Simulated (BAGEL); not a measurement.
# HF/3-21G (density fitting with cc-pvqz-jkfit) run of CH2Br2 (dibromomethane)

What is the vertical electron affinity of CH2Br2 (dibromomethane) at HF/3-21G (density fitting with cc-pvqz-jkfit)? 

The results are computed with BAGEL 1.2.2.

**Experimental background.**

From NIST CCCBDB, for the gas: dipole moment 1.43 D.

How close the calculation comes is told below.

### 1 The structure to begin with

CH2Br2 has 5 atoms, charge 0, and is taken as a singlet. As SMILES, `BrCBr`. The shape is that of a PBE0-D4/def2-TZVP optimisation.

Bond lengths: Br1–C2 1.922 Å, C2–Br3 1.922 Å, C2–H4 1.084 Å, C2–H5 1.084 Å. Angles: Br1–C2–Br3 113.8°, Br1–C2–H4 107.8°, Br1–C2–H5 107.8°, Br3–C2–H4 107.8°, Br3–C2–H5 107.8°, H4–C2–H5 112.1°.

### 2 The energy at HF/3-21G (density fitting with cc-pvqz-jkfit)

File input.json:

```json
{ "bagel": [

{
  "title": "molecule",
  "basis": "3-21g",
  "df_basis": "cc-pvqz-jkfit",
  "angstrom": true,
  "geometry": [
    { "atom": "Br", "xyz": [      -0.582370,      -0.873340,       1.500320 ] },
    { "atom": "C", "xyz": [      -0.105050,       0.124070,      -0.071970 ] },
    { "atom": "Br", "xyz": [       1.613500,      -0.344140,      -0.794330 ] },
    { "atom": "H", "xyz": [      -0.075830,       1.173320,       0.198040 ] },
    { "atom": "H", "xyz": [      -0.850250,      -0.079900,      -0.832070 ] }
  ]
},

{ "title": "hf" },

{ "title": "print", "file": "orbitals.molden", "orbitals": true }

]}
```

Started as:

```console
$ BAGEL_NUM_THREADS=1 BAGEL input.json > input.out
```

The program printed:

```text
* using 1 threads per process

  ===============================================================
  ===============================================================

  *** Geometry ***

  { "atom" : "Br", "xyz" : [     -1.100520,     -1.650373,      2.835194 ] },
  { "atom" : "C", "xyz" : [     -0.198516,      0.234458,     -0.136004 ] },
  { "atom" : "Br", "xyz" : [      3.049073,     -0.650330,     -1.501066 ] },
  { "atom" : "H", "xyz" : [     -0.143298,      2.217253,      0.374241 ] },
  { "atom" : "H", "xyz" : [     -1.606740,     -0.150989,     -1.572384 ] },

  Number of auxiliary basis functions:      644

  Since a DF basis is specified, we compute 2- and 3-index integrals:
    o Being stored without compression. Storage requirement is 0.017 GB

  Number of basis functions:       57
  Number of electrons      :       78

    * METHOD: MOLECULE                             0.38

  *** RHF ***

  === Nuclear Repulsion ===
   353.0052805864

      * DIIS with orbital gradients will be used.

  === RHF iteration (3-21g) ===
      0      -5158.85381973          0.00935505           0.12
      1      -5158.88954215          0.00578645           0.11
      2      -5158.89835595          0.00076415           0.12
      3      -5158.89882946          0.00015722           0.11
      4      -5158.89885778          0.00003507           0.11
      5      -5158.89885939          0.00000762           0.11
      6      -5158.89885945          0.00000207           0.11
      7      -5158.89885946          0.00000043           0.11
      8      -5158.89885946          0.00000016           0.11
      9      -5158.89885946          0.00000007           0.11
     10      -5158.89885946          0.00000001           0.11
    * SCF iteration converged.

    * Permanent dipole moment:
           (    0.394951,    -0.466424,     0.270529) a.u.

    * METHOD: HF                                   1.42

    * METHOD: PRINT                                0.01

  ===============================================================
```

Wall time 1.9 s (1 thread of Arm Neoverse V1, shared host).

### 3 The doublet anion, same level

File job.json:

```json
{ "bagel" : [

{
  "title" : "molecule",
  "basis" : "3-21g",
  "df_basis" : "cc-pvqz-jkfit",
  "angstrom" : true,
  "geometry" : [
    { "atom" : "Br", "xyz" : [   -0.582370,   -0.873340,    1.500320 ] },
    { "atom" : "C", "xyz" : [   -0.105050,    0.124070,   -0.071970 ] },
    { "atom" : "Br", "xyz" : [    1.613500,   -0.344140,   -0.794330 ] },
    { "atom" : "H", "xyz" : [   -0.075830,    1.173320,    0.198040 ] },
    { "atom" : "H", "xyz" : [   -0.850250,   -0.079900,   -0.832070 ] }
  ]
},
{ "title" : "uhf", "charge" : -1, "nopen" : 1 },
{ "title" : "print", "file" : "orbitals.molden", "orbitals" : true }

]}
```

Started as:

```console
$ BAGEL_NUM_THREADS=1 BAGEL job.json > job.out
```

The program printed:

```text
* using 1 threads per process

  ===============================================================
  ===============================================================

  *** Geometry ***

  { "atom" : "Br", "xyz" : [     -1.100520,     -1.650373,      2.835194 ] },
  { "atom" : "C", "xyz" : [     -0.198516,      0.234458,     -0.136004 ] },
  { "atom" : "Br", "xyz" : [      3.049073,     -0.650330,     -1.501066 ] },
  { "atom" : "H", "xyz" : [     -0.143298,      2.217253,      0.374241 ] },
  { "atom" : "H", "xyz" : [     -1.606740,     -0.150989,     -1.572384 ] },

  Number of auxiliary basis functions:      644

  Since a DF basis is specified, we compute 2- and 3-index integrals:
    o Being stored without compression. Storage requirement is 0.017 GB

  Number of basis functions:       57
  Number of electrons      :       78

    * METHOD: MOLECULE                             0.38

  *** Open-shell HF ***

  === Nuclear Repulsion ===
   353.0052805864

      * DIIS with orbital gradients will be used.

  === UHF iteration (3-21g) ===
      0      -5158.77167133          0.01352237           0.23
      1      -5158.80632249          0.00273368           0.22
      2      -5158.80875054          0.00102966           0.22
      3      -5158.80924152          0.00035080           0.23
      4      -5158.80945050          0.00018110           0.25
      5      -5158.80951409          0.00006851           0.25
      6      -5158.80953854          0.00001177           0.25
      7      -5158.80953988          0.00000286           0.25
      8      -5158.80954012          0.00000121           0.25
      9      -5158.80954017          0.00000108           0.24
     10      -5158.80954020          0.00000068           0.22
     11      -5158.80954021          0.00000021           0.22
     12      -5158.80954021          0.00000007           0.23
     13      -5158.80954021          0.00000002           0.24
     14      -5158.80954021          0.00000002           0.25
     15      -5158.80954021          0.00000001           0.24
     16      -5158.80954021          0.00000001           0.23
    * SCF iteration converged.

    * S^2 (UHF) is 0.7625

    * Permanent dipole moment:
           (    0.335263,    -0.396499,     0.230333) a.u.

    * METHOD: UHF                                  4.21

    * METHOD: PRINT                                0.01

  ===============================================================
```

It took 4.8 s on 1 thread of Arm Neoverse V1, shared host.

### 4 Results

Level: HF/3-21G (density fitting with cc-pvqz-jkfit).

| quantity | value |
| --- | --- |
| singlet CH2Br2: total energy | -5158.89886 Eh |
| singlet CH2Br2: dipole moment | 1.70 D |
| singlet CH2Br2: HOMO energy | -10.69 eV |
| singlet CH2Br2: LUMO energy | 3.37 eV |
| singlet CH2Br2: HOMO–LUMO gap | 14.06 eV |
| doublet anion: total energy | -5158.80954 Eh |
| doublet anion: ⟨S²⟩ | 0.762 |
| vertical electron affinity (to the doublet anion) | -2.431 eV |

What this shows: The anion lies 2.43 eV (235 kJ/mol) above the neutral: the electron isn't bound at this level, and such a value depends on the basis. Without diffuse functions anions come out too high. Hartree–Fock misses the correlation that binds many anions. At HF/3-21G: The measured dipole moment is 1.43 D (NIST CCCBDB); the computed value is 0.27 D (19 %) too high.
